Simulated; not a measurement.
**Nudged elastic band run: HW$_{8}$C$_{8}$Cl**

Input file:

```yaml
crystal:
  lattice:
    - [5.813, 0.0, 0.0]
    - [0.0, 5.6732, 0.0]
    - [0.0, 0.0, 16.195171]
  atoms:
    - { symbol: W, position: [0.0, 0.0, 0.0617468] }
    - { symbol: C, position: [0.50746861, 0.24996164, 0.15400392] }
    - { symbol: W, position: [0.24755502, -0.00143583, 0.20534884] }
    - { symbol: C, position: [0.47775162, 0.25000481, 0.26214011] }
    - { symbol: W, position: [0.0, 0.5, 0.0617468] }
    - { symbol: C, position: [0.49113141, 0.74997814, 0.15840977] }
    - { symbol: W, position: [0.24755644, 0.50144999, 0.20535597] }
    - { symbol: C, position: [0.02227076, 0.7497798, 0.26819608] }
    - { symbol: W, position: [0.5, 0.0, 0.0617468] }
    - { symbol: C, position: [1.00723244, 0.24997734, 0.15730004] }
    - { symbol: W, position: [0.75117792, -0.00146871, 0.20823352] }
    - { symbol: C, position: [0.69899672, 0.24994753, 0.30164856] }
    - { symbol: W, position: [0.5, 0.5, 0.0617468] }
    - { symbol: C, position: [0.9901167, 0.74999964, 0.15149036] }
    - { symbol: W, position: [0.75116676, 0.5013983, 0.20823489] }
    - { symbol: C, position: [0.80180212, 0.74998166, 0.30361] }
    - { symbol: Cl, position: [0.7388631, 0.2501149, 0.4056686] }
    - { symbol: H, position: [0.75762182, 0.75005437, 0.36918084] }
basis:
  ecutwfc: 420.0
kpoints:
  mp_grid: { grid: [4, 5, 1] }
hamiltonian:
  xc: lda
  pseudopotentials: { kind: paw, paw: { folder: soft_1 } }
scf:
  occupations: { method: gaussian, width: 0.1 }
  lower_state_search: "off"
neb:
  images: 5
  f_tol: 0.05
  initial_path: idpp
  max_iterations: 45
  optimiser: lbfgs
  constraints: [{ sites: [0, 4, 8, 12] }]
  final_atoms:
    - { symbol: W, position: [0.0, 0.0, 0.0617468] }
    - { symbol: C, position: [0.49973881, 0.25000502, 0.15522347] }
    - { symbol: W, position: [0.26510748, -0.00952258, 0.21003494] }
    - { symbol: C, position: [0.02042311, 0.25000325, 0.25490332] }
    - { symbol: W, position: [0.0, 0.5, 0.0617468] }
    - { symbol: C, position: [0.50727206, 0.7500041, 0.14760261] }
    - { symbol: W, position: [0.26510729, 0.50952074, 0.21003356] }
    - { symbol: C, position: [0.49927778, 0.74999409, 0.28398314] }
    - { symbol: W, position: [0.5, 0.0, 0.0617468] }
    - { symbol: C, position: [0.99906475, 0.25000315, 0.15693275] }
    - { symbol: W, position: [0.73785011, -0.01210457, 0.21326446] }
    - { symbol: C, position: [0.81187756, 0.25000239, 0.30345576] }
    - { symbol: W, position: [0.5, 0.5, 0.0617468] }
    - { symbol: C, position: [1.0053009, 0.75000354, 0.15498393] }
    - { symbol: W, position: [0.7378533, 0.51210917, 0.21325952] }
    - { symbol: C, position: [1.00370132, 0.74999833, 0.25125157] }
    - { symbol: Cl, position: [0.80841231, 0.25003904, 0.40834276] }
    - { symbol: H, position: [0.48614596, 0.75001077, 0.35216031] }
  order_check: true
```

Command:

```bash
$ dft run input.yaml --threads 4 --pin off --max-ram 10240MiB --backend cpu --events-out ev --progress --plain --runs-dir out
```

Output, in part (warnings, iteration lines):

```
NEB end point (image 0): max|allowed force component| = 2.941e-2 eV/Å (the criterion of neb.relax_end_points is 1.000e-2)
NEB end point (image 6): max|allowed force component| = 2.216e-2 eV/Å (the criterion of neb.relax_end_points is 1.000e-2)
NEB iter   1: max|band force component| = 4.791e0 eV/Å  barrier→ = 11.7663 eV  barrier← = 10.3551 eV  Δτ_max = 0.0719 Å  (78 SCF iters)
NEB iter   2: max|band force component| = 3.363e0 eV/Å  barrier→ = 10.7484 eV  barrier← = 9.3372 eV  Δτ_max = 0.2000 Å  (42 SCF iters)
NEB iter   3: max|band force component| = 3.384e0 eV/Å  barrier→ = 9.1727 eV  barrier← = 7.7616 eV  Δτ_max = 0.0485 Å  (47 SCF iters)
NEB iter   4: max|band force component| = 3.773e0 eV/Å  barrier→ = 8.7975 eV  barrier← = 7.3863 eV  Δτ_max = 0.0541 Å  (38 SCF iters)
NEB iter   5: max|band force component| = 3.950e0 eV/Å  barrier→ = 8.4286 eV  barrier← = 7.0174 eV  Δτ_max = 0.0568 Å  (37 SCF iters)
NEB iter   6: max|band force component| = 3.692e0 eV/Å  barrier→ = 8.0529 eV  barrier← = 6.6417 eV  Δτ_max = 0.2000 Å  (37 SCF iters)
NEB iter   7: max|band force component| = 1.838e0 eV/Å  barrier→ = 7.4272 eV  barrier← = 6.0160 eV  Δτ_max = 0.2000 Å  (41 SCF iters)
NEB iter   8: max|band force component| = 1.553e1 eV/Å  barrier→ = 8.1480 eV  barrier← = 6.7369 eV  Δτ_max = 0.2000 Å  (44 SCF iters)
[... lines left out ...]
NEB iter  45: max|band force component| = 1.095e0 eV/Å  barrier→ = 3.1749 eV  barrier← = 1.7637 eV  Δτ_max = 0.1230 Å  (37 SCF iters)
Error: NEB band did not converge after 45 iterations: max|band force component| = 1.09e0 eV/Å (threshold 5.0e-2); raise `neb.max_iterations` in a new run, which can start from the last band evaluated (`neb.initial_path`, with `crystal.atoms` and `neb.final_atoms` set to its first and last images), …
```

It did not converge within its limit. The band didn't meet its force threshold, so its energies are provisional: the largest band force was still 1.09 eV/Å, and over the last iterations the top moved between 3.13 and 3.17 eV. Limits of this set-up: coarse k mesh, thin slab, slab without dipole correction, no dispersion correction for a molecule that may bind weakly, PAW files made for another functional, a typed lattice constant that wasn't relaxed here.

Final band (atoms are numbered from 1 in the order of the input):

```json
{"image": "0", "path coordinate (Å)": "0.00", "energy (eV)": "0.00", "C8–C16 (Å)": "1.40", "C16–H18 (Å)": "1.09", "W3–C16 (Å)": "3.35"}
{"image": "1", "path coordinate (Å)": "1.40", "energy (eV)": "2.92", "C8–C16 (Å)": "1.39", "C16–H18 (Å)": "1.10", "W3–C16 (Å)": "3.31"}
{"image": "2", "path coordinate (Å)": "2.80", "energy (eV)": "0.83", "C8–C16 (Å)": "1.42", "C16–H18 (Å)": "1.09", "W3–C16 (Å)": "3.36"}
{"image": "3", "path coordinate (Å)": "4.09", "energy (eV)": "2.25", "C8–C16 (Å)": "1.36", "C16–H18 (Å)": "1.12", "W3–C16 (Å)": "2.78"}
{"image": "4", "path coordinate (Å)": "5.45", "energy (eV)": "2.68", "C8–C16 (Å)": "1.32", "C16–H18 (Å)": "2.36", "W3–C16 (Å)": "2.34"}
{"image": "5", "path coordinate (Å)": "6.69", "energy (eV)": "3.17", "C8–C16 (Å)": "2.13", "C16–H18 (Å)": "3.05", "W3–C16 (Å)": "2.24"}
{"image": "6", "path coordinate (Å)": "7.87", "energy (eV)": "1.41", "C8–C16 (Å)": "2.93", "C16–H18 (Å)": "3.25", "W3–C16 (Å)": "2.15"}
```

The run took 70 min on 4 threads of Arm Neoverse V1 (shared host), peak memory 3.4 GiB.
